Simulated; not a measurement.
**BGeH5 (singlet): correlated methods under varied settings**

What do other methods and options give for BGeH5 (singlet) at this geometry, and how long do they take?

Method: the settings change from run to run; program: unnamed code, Gaussian basis.

21 further runs of the same task are left out: 7 that didn't finish, 14 set aside as unsound or not needed. Runs told in other sessions of the task aren't counted.

### 1 The system

The geometry is a PBE0/def2-TZVP stationary point (not a proven minimum) of the parent state, kept for this charge and spin. No spin-orbit coupling is included. The filled d shell of Ge may be among the frozen orbitals whatever the setting's name suggests.

7 atoms, charge 0, spin multiplicity 1.

Atoms are counted from 1 here; the program's logs count them from 0.

Bond lengths: Ge1–B2 2.205 Å, Ge1–H3 1.535 Å, Ge1–H4 1.535 Å, Ge1–H5 1.537 Å, B2–H6 1.202 Å, B2–H7 1.202 Å. Angles: B2–Ge1–H3 104.9°, B2–Ge1–H4 104.9°, B2–Ge1–H5 109.6°, H3–Ge1–H4 113.2°, H3–Ge1–H5 111.8°, H4–Ge1–H5 111.8°, Ge1–B2–H6 91.6°, Ge1–B2–H7 91.6°, H6–B2–H7 131.7°.

Geometry (Å):

```mol
BGeH5
  3D, bonds by distance, orders not assigned

  7  6  0  0  0  0  0  0  0  0999 V2000
   -0.0092    0.0000    0.3056 Ge  0  0
    0.1338    0.0000   -1.8952 B   0  0
    0.7100   -1.2821    0.7492 H   0  0
    0.7100    1.2821    0.7492 H   0  0
   -1.4876    0.0000    0.7272 H   0  0
   -0.3540   -1.0970   -1.9610 H   0  0
   -0.3540    1.0970   -1.9610 H   0  0
  1  2  8  0
  1  3  8  0
  1  4  8  0
  1  5  8  0
  2  6  8  0
  2  7  8  0
M  END
```

### 2 MRCISD+Q(relaxed)(2,2)/STO-3G

File in.yaml:

```yaml
crystal:
  periodic: [false, false, false]
  atoms:
    - {symbol: Ge, position_ang: [-0.009150, 0.000000, 0.305594]}
    - {symbol: B, position_ang: [0.133797, 0.000000, -1.895159]}
    - {symbol: H, position_ang: [0.709968, -1.282092, 0.749236]}
    - {symbol: H, position_ang: [0.709968, 1.282092, 0.749236]}
    - {symbol: H, position_ang: [-1.487565, 0.000000, 0.727212]}
    - {symbol: H, position_ang: [-0.354021, -1.096997, -1.961000]}
    - {symbol: H, position_ang: [-0.354021, 1.096997, -1.961000]}
basis:
  gaussian: {orbitals: STO-3G}
correlation: {method: fic_mrcisd_q_relaxed, electrons: all, active_space: {window: {electrons: 2, orbitals: 2}}}
```

Launch:

```console
$ dft run in.yaml --threads 1 --pin off --events-out ev --progress --plain --max-ram 2393MiB
```

Standard output (excerpt; [...] marks lines left out):

```text
Functional definition: HF
  name "HF"
  cite "Fock, Z. Phys. 61, 126 (1930) doi:10.1007/BF01340294"
  parent pbe
[...]
312 factors; integrals over basis functions are off by at most 3.0e-5 eV
[...]
mean field -56569.91953626 eV, -2078.9061984888 hartree, gradient 2.8e-6 eV, S^2 0.000000; 0 other end points of the search recorded, 0 dependent functions left out
reference -56569.91953626 eV, -2078.9061984888 hartree; 21, 21 occupied and 7, 7 virtual orbitals, 312 factors
state -56570.34367816 eV, -2078.9217854161 hartree
contracted CI cycle   1: correlation 0.00000000 eV, 0.0000000000 hartree, residual 1.09e1 eV
contracted CI cycle   2: correlation -2.54874929 eV, -0.0936648088 hartree, residual 2.61e0 eV
contracted CI cycle   3: correlation -2.65120511 eV, -0.0974299909 hartree, residual 7.01e-1 eV
contracted CI cycle   4: correlation -2.66046815 eV, -0.0977704011 hartree, residual 2.73e-1 eV
contracted CI cycle   5: correlation -2.66233173 eV, -0.0978388866 hartree, residual 1.79e-1 eV
contracted CI cycle   6: correlation -2.66291722 eV, -0.0978604030 hartree, residual 9.79e-2 eV
contracted CI cycle   7: correlation -2.66313611 eV, -0.0978684469 hartree, residual 5.79e-2 eV
contracted CI cycle   8: correlation -2.66320099 eV, -0.0978708312 hartree, residual 2.81e-2 eV
contracted CI cycle   9: correlation -2.66321561 eV, -0.0978713686 hartree, residual 1.36e-2 eV
contracted CI cycle  10: correlation -2.66321949 eV, -0.0978715110 hartree, residual 6.49e-3 eV
contracted CI cycle  11: correlation -2.66322027 eV, -0.0978715398 hartree, residual 3.02e-3 eV
state -56570.34367816 eV, -2078.9217854161 hartree; corrected -56573.19572381 eV, -2079.0265961606 hartree
Total energy: -56573.19572381 eV, -2079.0265961606 hartree
```

Wall time 0.72 s (1 thread of Arm Neoverse V1, shared host).

From the report: 4 determinants; active occupations 1.96, 0.04.

### 3 MP2 on UHF/cc-pVDZ

Edit in.yaml of step 2 so:

```diff
@@ -11,3 +11,6 @@
 basis:
-  gaussian: {orbitals: STO-3G}
-correlation: {method: fic_mrcisd_q_relaxed, electrons: all, active_space: {window: {electrons: 2, orbitals: 2}}}
+  gaussian: {orbitals: cc-pVDZ, point_charges: [{charge: 0.50, position_ang: [4.074, -0.246, -0.879]}]}
+magnetization: {spin_polarized: true, initial_magnetization: 0}
+correlation: {method: mp2, electrons: outside_noble_gas}
+accuracy: high
+output: {forces: true}
```

Launched as before.

Standard output (excerpt; [...] marks lines left out):

```text
Functional definition: HF
  name "HF"
  cite "Fock, Z. Phys. 61, 126 (1930) doi:10.1007/BF01340294"
  parent pbe
[...]
1537 factors; integrals over basis functions are off by at most 4.4e-9 eV
[...]
mean field -57220.27281149 eV, -2102.8062405284 hartree, gradient 3.0e-8 eV, S^2 0.124999; 6 other end points of the search recorded, 0 dependent functions left out
15 core orbitals not correlated: weight in the atoms' cores, before any rotation towards them, 0.999 or more for the frozen orbitals, at most 0.000 for the correlated occupied ones
reference -57220.27281149 eV, -2102.8062405284 hartree; 6, 6 occupied and 45, 45 virtual orbitals, 1537 factors
second order -5.14841820 eV of doubles, -0.00000000 eV of singles
[...]
Total energy: -57225.42122969 eV, -2102.9954414074 hartree
Atom 0 at    -0.009150     0.000000     0.305594 Å, force     1.856503     0.026567    -1.499217 eV/Å
Atom 1 at     0.133797     0.000000    -1.895159 Å, force    -4.025484     0.015095     4.874794 eV/Å
Atom 2 at     0.709968    -1.282092     0.749236 Å, force     0.029150    -0.072240     0.752009 eV/Å
Atom 3 at     0.709968     1.282092     0.749236 Å, force     0.020505     0.054908     0.748785 eV/Å
Atom 4 at    -1.487565     0.000000     0.727212 Å, force    -0.003647    -0.006635    -0.250611 eV/Å
Atom 5 at    -0.354021    -1.096997    -1.961000 Å, force     1.045919    -0.297790    -2.360105 eV/Å
Atom 6 at    -0.354021     1.096997    -1.961000 Å, force     1.040052     0.287372    -2.348270 eV/Å
Dipole moment:    -0.006722     0.009217    -0.260375 e Å
```

It took 12 s on 1 thread of Arm Neoverse V1, shared host.

From the report: ⟨S²⟩ of the determinant 0.125 (pure singlet: 0.00).

### 4 CCSD on UHF/6-31G*

Edit in.yaml of step 3 so:

```diff
@@ -11,6 +11,5 @@
 basis:
-  gaussian: {orbitals: cc-pVDZ, point_charges: [{charge: 0.50, position_ang: [4.074, -0.246, -0.879]}]}
+  gaussian: {orbitals: "6-31G*"}
 magnetization: {spin_polarized: true, initial_magnetization: 0}
-correlation: {method: mp2, electrons: outside_noble_gas}
-accuracy: high
+correlation: {method: ccsd, electrons: outside_noble_gas}
 output: {forces: true}
```

Same command.

Standard output (excerpt; [...] marks lines left out):

```text
Functional definition: HF
  name "HF"
  cite "Fock, Z. Phys. 61, 126 (1930) doi:10.1007/BF01340294"
  parent pbe
[...]
609 factors; integrals over basis functions are off by at most 8.1e-4 eV
[...]
mean field -57213.14404462 eV, -2102.5442631779 hartree, gradient 5.2e-6 eV, S^2 0.000000; 5 other end points of the search recorded, 0 dependent functions left out
determinant -57213.14404462 eV, -2102.5442631779 hartree, with singles and doubles -57218.47377861 eV, -2102.7401272896 hartree
determinant -57212.25698706 eV, -2102.5116644138 hartree, with singles and doubles -57217.15300214 eV, -2102.6915896494 hartree
15 core orbitals not correlated: weight in the atoms' cores, before any rotation towards them, 1.000 or more for the frozen orbitals, at most 0.000 for the correlated occupied ones
reference -57213.14404462 eV, -2102.5442631779 hartree; 6, 6 occupied and 39, 39 virtual orbitals, 609 factors
second order -4.25520440 eV of doubles, -0.00000000 eV of singles
cycle   1  -5.32069459 eV  change   -1.1e-1 eV  update   1.8e-2
[...]
cycle  21  -5.33737755 eV  change    2.7e-9 eV  update   3.5e-8
[...]
Total energy: -57218.48142217 eV, -2102.7404081851 hartree
Atom 0 at    -0.009150     0.000000     0.305594 Å, force     1.605047     0.000000    -1.457928 eV/Å
Atom 1 at     0.133797     0.000000    -1.895159 Å, force    -3.147982     0.000000     4.138776 eV/Å
Atom 2 at     0.709968    -1.282092     0.749236 Å, force     0.090694    -0.271070     0.671357 eV/Å
Atom 3 at     0.709968     1.282092     0.749236 Å, force     0.090694     0.271070     0.671357 eV/Å
Atom 4 at    -1.487565     0.000000     0.727212 Å, force    -0.342221     0.000000    -0.050778 eV/Å
Atom 5 at    -0.354021    -1.096997    -1.961000 Å, force     0.851884    -0.104807    -1.986392 eV/Å
Atom 6 at    -0.354021     1.096997    -1.961000 Å, force     0.851884     0.104807    -1.986392 eV/Å
Dipole moment:     0.078101     0.000000    -0.180809 e Å
```

It took 11 s on 1 thread of Arm Neoverse V1, shared host.

From the report: ⟨S²⟩ of the determinant 0.000 (pure singlet: 0.00); correlation -5.3374 eV; T1 0.016; largest double amplitude 0.05.

### 5 NEVPT2(2,3)/STO-3G

Edit in.yaml of step 4 so:

```diff
@@ -11,5 +11,5 @@
 basis:
-  gaussian: {orbitals: "6-31G*"}
-magnetization: {spin_polarized: true, initial_magnetization: 0}
-correlation: {method: ccsd, electrons: outside_noble_gas}
+  gaussian: {orbitals: STO-3G}
+correlation: {method: sc_nevpt2, electrons: outside_noble_gas, active_space: {window: {electrons: 2, orbitals: 3}}}
+scf: {lower_state_search: full}
 output: {forces: true}
```

Launched as before.

Standard output (excerpt; [...] marks lines left out):

```text
Functional definition: HF
  name "HF"
  cite "Fock, Z. Phys. 61, 126 (1930) doi:10.1007/BF01340294"
  parent pbe
[...]
312 factors; integrals over basis functions are off by at most 3.0e-5 eV
[...]
mean field -56569.91953626 eV, -2078.9061984888 hartree, gradient 2.8e-6 eV, S^2 0.000000; 0 other end points of the search recorded, 0 dependent functions left out
reference -56569.91953626 eV, -2078.9061984888 hartree; 21, 21 occupied and 7, 7 virtual orbitals, 312 factors
state -56570.42532268 eV, -2078.9247857968 hartree
state -56570.42532268 eV, -2078.9247857968 hartree; corrected -56572.14348305 eV, -2078.9879270259 hartree
state -56570.37136530 eV, -2078.9228028998 hartree
state -56570.37136530 eV, -2078.9228028998 hartree; corrected -56572.14060449 eV, -2078.9878212409 hartree
state -56570.42532268 eV, -2078.9247857968 hartree; corrected -56572.14348305 eV, -2078.9879270259 hartree
[...]
WARN: the results are in doubt because the forces break the atoms' symmetry
Total energy: -56572.14348305 eV, -2078.9879270259 hartree
Atom 0 at    -0.009150     0.000000     0.305594 Å, force     1.890182    -0.000044    -0.852083 eV/Å
Atom 1 at     0.133797     0.000000    -1.895159 Å, force    -4.014005    -0.433177     6.491713 eV/Å
Atom 2 at     0.709968    -1.282092     0.749236 Å, force    -0.893888     1.552935     0.163778 eV/Å
Atom 3 at     0.709968     1.282092     0.749236 Å, force    -0.897010    -1.556829     0.165251 eV/Å
Atom 4 at    -1.487565     0.000000     0.727212 Å, force     1.749087     0.000311    -0.569153 eV/Å
Atom 5 at    -0.354021    -1.096997    -1.961000 Å, force     1.179361     0.669904    -2.681419 eV/Å
Atom 6 at    -0.354021     1.096997    -1.961000 Å, force     0.986272    -0.233100    -2.718088 eV/Å
Dipole moment:     0.143803     0.002974    -0.155098 e Å
In doubt: the forces break the atoms' symmetry
```

It took 2 s on 1 thread of Arm Neoverse V1, shared host.

From the report: 9 determinants; active occupations 1.97, 0.03, 0.00. Mind the lines of doubt at the end of the log.

### 6 BCCD on RHF/6-31G*

Edit in.yaml of step 5 so:

```diff
@@ -11,5 +11,5 @@
 basis:
-  gaussian: {orbitals: STO-3G}
-correlation: {method: sc_nevpt2, electrons: outside_noble_gas, active_space: {window: {electrons: 2, orbitals: 3}}}
-scf: {lower_state_search: full}
+  gaussian: {orbitals: "6-31G*"}
+magnetization: {spin_polarized: false}
+correlation: {method: bccd, electrons: outside_noble_gas}
 output: {forces: true}
```

Same command.

Standard output (excerpt; [...] marks lines left out):

```text
Functional definition: HF
  name "HF"
  cite "Fock, Z. Phys. 61, 126 (1930) doi:10.1007/BF01340294"
  parent pbe
[...]
609 factors; integrals over basis functions are off by at most 8.1e-4 eV
[...]
mean field -57213.14404462 eV, -2102.5442631779 hartree, gradient 6.4e-6 eV, S^2 0.000000; 0 other end points of the search recorded, 0 dependent functions left out
15 core orbitals not correlated: weight in the atoms' cores, before any rotation towards them, 1.000 or more for the frozen orbitals, at most 0.000 for the correlated occupied ones
reference -57213.14404462 eV, -2102.5442631779 hartree; 6, 6 occupied and 39, 39 virtual orbitals, 609 factors
second order -4.25520440 eV of doubles, -0.00000000 eV of singles
cycle   1  -5.01223170 eV  change   -7.6e-1 eV  update   7.3e-2
[...]
cycle  13  -5.32899071 eV  change   -4.8e-8 eV  update   2.2e-6
[...]
Total energy: -57218.47303533 eV, -2102.7400999745 hartree
Atom 0 at    -0.009150     0.000000     0.305594 Å, force     1.604041     0.000000    -1.454397 eV/Å
Atom 1 at     0.133797     0.000000    -1.895159 Å, force    -3.156922     0.000000     4.142402 eV/Å
Atom 2 at     0.709968    -1.282092     0.749236 Å, force     0.090613    -0.270069     0.670691 eV/Å
Atom 3 at     0.709968     1.282092     0.749236 Å, force     0.090613     0.270069     0.670691 eV/Å
Atom 4 at    -1.487565     0.000000     0.727212 Å, force    -0.339816     0.000000    -0.052178 eV/Å
Atom 5 at    -0.354021    -1.096997    -1.961000 Å, force     0.855736    -0.100685    -1.988604 eV/Å
Atom 6 at    -0.354021     1.096997    -1.961000 Å, force     0.855736     0.100685    -1.988604 eV/Å
Dipole moment:     0.078547     0.000000    -0.181500 e Å
```

Run time: 3.3 s. Hardware: 1 thread of Arm Neoverse V1, shared host.

From the report: correlation -5.3290 eV; largest double amplitude 0.05.

### 7 CISD/6-31G*

Edit in.yaml of step 6 so:

```diff
@@ -12,4 +12,4 @@
   gaussian: {orbitals: "6-31G*"}
-magnetization: {spin_polarized: false}
-correlation: {method: bccd, electrons: outside_noble_gas}
+hamiltonian: {pseudopotentials: {relativity: scalar}}
+correlation: {active_space: {ras: {orbitals: [6, 0, 39], electrons: 12, max_holes: 2, max_particles: 2}, fixed_orbitals: true}}
 output: {forces: true}
```

The command is unchanged.

Standard output (excerpt; [...] marks lines left out):

```text
Functional definition: HF
  name "HF"
  cite "Fock, Z. Phys. 61, 126 (1930) doi:10.1007/BF01340294"
  parent pbe
[...]
608 factors; integrals over basis functions are off by at most 8.2e-4 eV
[...]
mean field -57686.78540174 eV, -2119.9502620063 hartree, gradient 1.4e-6 eV, S^2 0.000000; 0 other end points of the search recorded, 0 dependent functions left out
reference -57686.78540174 eV, -2119.9502620063 hartree; 21, 21 occupied and 39, 39 virtual orbitals, 608 factors
state -57691.72427267 eV, -2120.1317621655 hartree
[...]
Total energy: -57691.72427267 eV, -2120.1317621655 hartree
Relativity: scalar
Atom 0 at    -0.009150     0.000000     0.305594 Å, force     1.632437    -0.000000    -1.455939 eV/Å
Atom 1 at     0.133797     0.000000    -1.895159 Å, force    -3.316320    -0.000000     4.312975 eV/Å
Atom 2 at     0.709968    -1.282092     0.749236 Å, force     0.001170    -0.111115     0.642588 eV/Å
Atom 3 at     0.709968     1.282092     0.749236 Å, force     0.001170     0.111115     0.642588 eV/Å
Atom 4 at    -1.487565     0.000000     0.727212 Å, force    -0.151140    -0.000000    -0.099262 eV/Å
Atom 5 at    -0.354021    -1.096997    -1.961000 Å, force     0.916342    -0.015996    -2.021475 eV/Å
Atom 6 at    -0.354021     1.096997    -1.961000 Å, force     0.916342     0.015996    -2.021475 eV/Å
Dipole moment:     0.084574     0.000000    -0.193107 e Å
```

Run time: 3.4 s. Hardware: 1 thread of Arm Neoverse V1, shared host.

From the report: 39,115 determinants.

### 8 CASSCF(8,7)/6-31G

Edit in.yaml of step 7 so:

```diff
@@ -11,5 +11,4 @@
 basis:
-  gaussian: {orbitals: "6-31G*"}
-hamiltonian: {pseudopotentials: {relativity: scalar}}
-correlation: {active_space: {ras: {orbitals: [6, 0, 39], electrons: 12, max_holes: 2, max_particles: 2}, fixed_orbitals: true}}
-output: {forces: true}
+  gaussian: {orbitals: 6-31G}
+correlation: {active_space: {window: {electrons: 8, orbitals: 7}}}
+scf: {lower_state_search: off}
```

Same command.

Standard output:

```text
Functional definition: HF
  name "HF"
  cite "Fock, Z. Phys. 61, 126 (1930) doi:10.1007/BF01340294"
  parent pbe
  exchange = exact_x
  correlation = 0
these checks for a lower state are left out or cut short: stability, starts, cluster_reference, orbital_swaps, neighbouring_geometries, increment
536 factors; integrals over basis functions are off by at most 4.2e-4 eV
mean field evaluation 1: about -57210.3947 eV, gradient 1.2e1 eV
mean field evaluation 2: about -57210.3948 eV, gradient 1.2e1 eV
mean field evaluation 4: about -57211.2040 eV, gradient 8.4e-1 eV
mean field evaluation 8: about -57211.2104 eV, gradient 3.3e-3 eV
mean field -57211.21044926 eV, -2102.4732048592 hartree, gradient 3.6e-6 eV, S^2 0.000000; 0 other end points of the search recorded, 0 dependent functions left out
reference -57211.21044926 eV, -2102.4732048592 hartree; 21, 21 occupied and 27, 27 virtual orbitals, 536 factors
state -57212.46772808 eV, -2102.5194090033 hartree
Total energy: -57212.46772808 eV, -2102.5194090033 hartree
Checks for a lower state left out: stability, starts, cluster_reference, orbital_swaps, neighbouring_geometries, increment
```

Wall time 3.1 s (1 thread of Arm Neoverse V1, shared host).

From the report: 1,225 determinants; active occupations 2.00, 1.98, 1.97, 1.96, 0.04, 0.03, 0.02.

### 9 HF/STO-3G

Edit in.yaml of step 8 so:

```diff
@@ -11,4 +11,5 @@
 basis:
-  gaussian: {orbitals: 6-31G}
-correlation: {active_space: {window: {electrons: 8, orbitals: 7}}}
-scf: {lower_state_search: off}
+  gaussian: {orbitals: STO-3G}
+magnetization: {spin_polarized: false}
+hamiltonian: {xc: hf}
+output: {forces: true, orbitals: {seedname: orbitals}}
```

Launched as before.

Standard output (excerpt; [...] marks lines left out):

```text
Functional definition: HF
  name "HF"
  cite "Fock, Z. Phys. 61, 126 (1930) doi:10.1007/BF01340294"
  parent pbe
[...]
312 factors; integrals over basis functions are off by at most 3.0e-5 eV
[...]
mean field -56569.91953626 eV, -2078.9061984888 hartree, gradient 1.7e-5 eV, S^2 0.000000; 0 other end points of the search recorded, 0 dependent functions left out
[...]
reference -56569.91953626 eV, -2078.9061984888 hartree; 21, 21 occupied and 7, 7 virtual orbitals, 312 factors
Total energy: -56569.91953626 eV, -2078.9061984888 hartree
Atom 0 at    -0.009150     0.000000     0.305594 Å, force     2.016011    -0.000000    -0.933895 eV/Å
Atom 1 at     0.133797     0.000000    -1.895159 Å, force    -4.968289     0.000000     7.081373 eV/Å
Atom 2 at     0.709968    -1.282092     0.749236 Å, force    -1.074682     1.872470     0.104227 eV/Å
Atom 3 at     0.709968     1.282092     0.749236 Å, force    -1.074682    -1.872470     0.104227 eV/Å
Atom 4 at    -1.487565     0.000000     0.727212 Å, force     2.117317     0.000000    -0.665822 eV/Å
Atom 5 at    -0.354021    -1.096997    -1.961000 Å, force     1.492163     1.193930    -2.845055 eV/Å
Atom 6 at    -0.354021     1.096997    -1.961000 Å, force     1.492163    -1.193930    -2.845055 eV/Å
Dipole moment:     0.160669    -0.000000    -0.169580 e Å
```

It took 0.3 s on 1 thread of Arm Neoverse V1, shared host.

### 10 HF/cc-pVDZ

Edit in.yaml of step 9 so:

```diff
@@ -11,3 +11,3 @@
 basis:
-  gaussian: {orbitals: STO-3G}
+  gaussian: {orbitals: cc-pVDZ}
 magnetization: {spin_polarized: false}
```

Launched as before.

Standard output (excerpt; [...] marks lines left out):

```text
Functional definition: HF
  name "HF"
  cite "Fock, Z. Phys. 61, 126 (1930) doi:10.1007/BF01340294"
  parent pbe
[...]
672 factors; integrals over basis functions are off by at most 1.2e-3 eV
[...]
mean field -57220.32957272 eV, -2102.8083264649 hartree, gradient 2.3e-5 eV, S^2 0.000000; 0 other end points of the search recorded, 0 dependent functions left out
[...]
reference -57220.32957272 eV, -2102.8083264649 hartree; 21, 21 occupied and 45, 45 virtual orbitals, 672 factors
Total energy: -57220.32957272 eV, -2102.8083264649 hartree
Atom 0 at    -0.009150     0.000000     0.305594 Å, force     1.724243    -0.000000    -1.269656 eV/Å
Atom 1 at     0.133797     0.000000    -1.895159 Å, force    -3.461144     0.000000     4.461981 eV/Å
Atom 2 at     0.709968    -1.282092     0.749236 Å, force    -0.072608     0.008515     0.653756 eV/Å
Atom 3 at     0.709968     1.282092     0.749236 Å, force    -0.072608    -0.008515     0.653756 eV/Å
Atom 4 at    -1.487565     0.000000     0.727212 Å, force     0.012150     0.000000    -0.167106 eV/Å
Atom 5 at    -0.354021    -1.096997    -1.961000 Å, force     0.934984    -0.065167    -2.166366 eV/Å
Atom 6 at    -0.354021     1.096997    -1.961000 Å, force     0.934984     0.065167    -2.166366 eV/Å
Dipole moment:     0.101372     0.000000    -0.183516 e Å
```

Wall time 1.2 s (1 thread of Arm Neoverse V1, shared host).

### 11 All runs side by side

Where basis and cores are those of an earlier RCCSDT(Q)/cc-pVDZ run (-57226.9344 eV), and the records show the same count of frozen orbitals and kind of state, the miss against it is given; a blank cell means that this couldn't be shown. † marks a result that the program doubts.

```csv
level,correlated,functions,energy (eV),from RCCSDT(Q) (meV),time
"MRCISD+Q(relaxed)(2,2)/STO-3G",all,28,-56573.1957,,0.72 s
MP2 on UHF/cc-pVDZ (beside a point charge),outside noble gas,66,-57225.4212,,12 s
CCSD on UHF/6-31G*,outside noble gas,60,-57218.4814,,11 s
"NEVPT2(2,3)/STO-3G †",outside noble gas,28,-56572.1435,,2 s
BCCD on RHF/6-31G*,outside noble gas,60,-57218.4730,,3.3 s
CISD/6-31G* (relativity set),outside noble gas,60,-57691.7243,,3.4 s
"CASSCF(8,7)/6-31G",,48,-57212.4677,,3.1 s
HF/STO-3G,,28,-56569.9195,,0.3 s
HF/cc-pVDZ,,66,-57220.3296,6604.9,1.2 s
```

### 12 Results

```
quantity                                             value
    runs                                                 9
quickest                                  HF/STO-3G, 0.3 s
 slowest  MP2 on UHF/cc-pVDZ (beside a point charge), 12 s
```

What this shows: Total energies in different bases, with other cores or another treatment of relativity can't be set against each other. «valence» and «outside noble gas» are the program's key words; the logs give how many orbitals each freezes, and for Ga to Kr the 3d shell needn't follow the word's plain sense. MP2 on UHF/cc-pVDZ (beside a point charge) took 40 times as long as HF/STO-3G; the jobs differ in more than the method. Hartree-Fock, CASSCF and CASCI lack dynamic correlation by design.
